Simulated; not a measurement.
Program: an electronic-structure code.

Input:

```yaml
accuracy: low
crystal:
  lattice:
    - [-8.75772, 0.0, 0.0]
    - [0.0, -6.41682, 0.0]
    - [-3.23641, 0.0, 6.797483]
  atoms:
    - { symbol: Mn, position: [-0.00446196, 0.49372599, 0.25379214], spin: 3.5 }
    - { symbol: Mn, position: [0.00117408, 0.50153776, 0.76001251], spin: 3.5 }
    - { symbol: Cr, position: [0.51639941, 0.43385313, 0.02746673], spin: 1.5 }
    - { symbol: Cr, position: [0.49825752, 0.50919488, 0.47861181], spin: 1.5 }
    - { symbol: F, position: [0.01348343, -0.11125184, 0.24257917] }
    - { symbol: F, position: [-0.03244809, 1.04877311, 0.76231382] }
    - { symbol: F, position: [1.0128776, 0.25620585, 1.07186665] }
    - { symbol: F, position: [-0.00229742, 0.28054702, 0.43575619] }
    - { symbol: F, position: [-0.0285857, 0.67953861, -0.01258666] }
    - { symbol: F, position: [1.03902108, 0.67449355, 0.52183207] }
    - { symbol: F, position: [0.75354445, 0.50651544, 0.87516973] }
    - { symbol: F, position: [0.27233025, 0.4837042, 0.57635024] }
    - { symbol: F, position: [0.28921042, 0.52017939, 0.12306131] }
    - { symbol: F, position: [0.75578887, 0.50214684, 0.33999207] }
    - { symbol: Mn, position: [0.49935246, 1.0020941, 0.25919192], spin: 3.5 }
    - { symbol: Mn, position: [0.49617013, 0.03380326, 0.72857909], spin: 3.5 }
    - { symbol: Cr, position: [0.00386363, -0.03690215, 0.02465931], spin: 1.5 }
    - { symbol: Cr, position: [-0.0046044, -0.00727151, 0.51266204], spin: 1.5 }
    - { symbol: F, position: [0.53379767, 0.63687681, 0.22368643] }
    - { symbol: F, position: [0.45333598, 1.08009862, 1.03892726] }
    - { symbol: F, position: [0.45953672, 0.76740049, 0.62669023] }
    - { symbol: F, position: [0.494119, 0.34448915, -0.2274925] }
    - { symbol: F, position: [0.48912311, 0.18193371, 0.49789994] }
    - { symbol: F, position: [0.22907156, -0.04199678, 0.84807779] }
    - { symbol: F, position: [0.74900933, -0.04202717, 0.63215382] }
    - { symbol: F, position: [0.76626495, 1.00573259, 0.14234917] }
    - { symbol: F, position: [0.23718514, 0.99299866, 0.40803719] }
magnetization:
  spin_polarized: true
basis:
  ecutwfc: 420.0
kpoints:
  mp_grid: { grid: [2, 2, 2] }
hamiltonian:
  xc: lda
scf:
  occupations: { method: fermi_dirac, width: 0.05 }
  lower_state_search: "off"
  max_iter: 90
md:
  timestep: 2
  n_steps: 25
  ensemble: nvt_langevin
  temperature: 1170.0
  initial_velocities: maxwell_boltzmann
  seed: 687844
  temperature_schedule: [{ n_steps: 500, end_temperature: 100.0 }]
```

Launched with:

```bash
$ dft run input.yaml --threads 4 --pin off --max-ram 10240MiB --backend cpu --events-out ev --progress --plain --runs-dir out
```

Problem. What does the program answer?

Solution. The input was rejected before any iteration.

```
Error: invalid value for `md.temperature_schedule`: takes 500 steps (the sum of its n_steps), more than the run's md.n_steps: 25 — raise that, or shorten the schedule
```

The LDA dynamics run behind this (27 atoms in its input) lasted 0.1 s of wall time on 4 threads of AMD EPYC 9R14 (Zen 4), with a peak memory of 0.11 GiB. The host was shared with other jobs. The program was a development build.
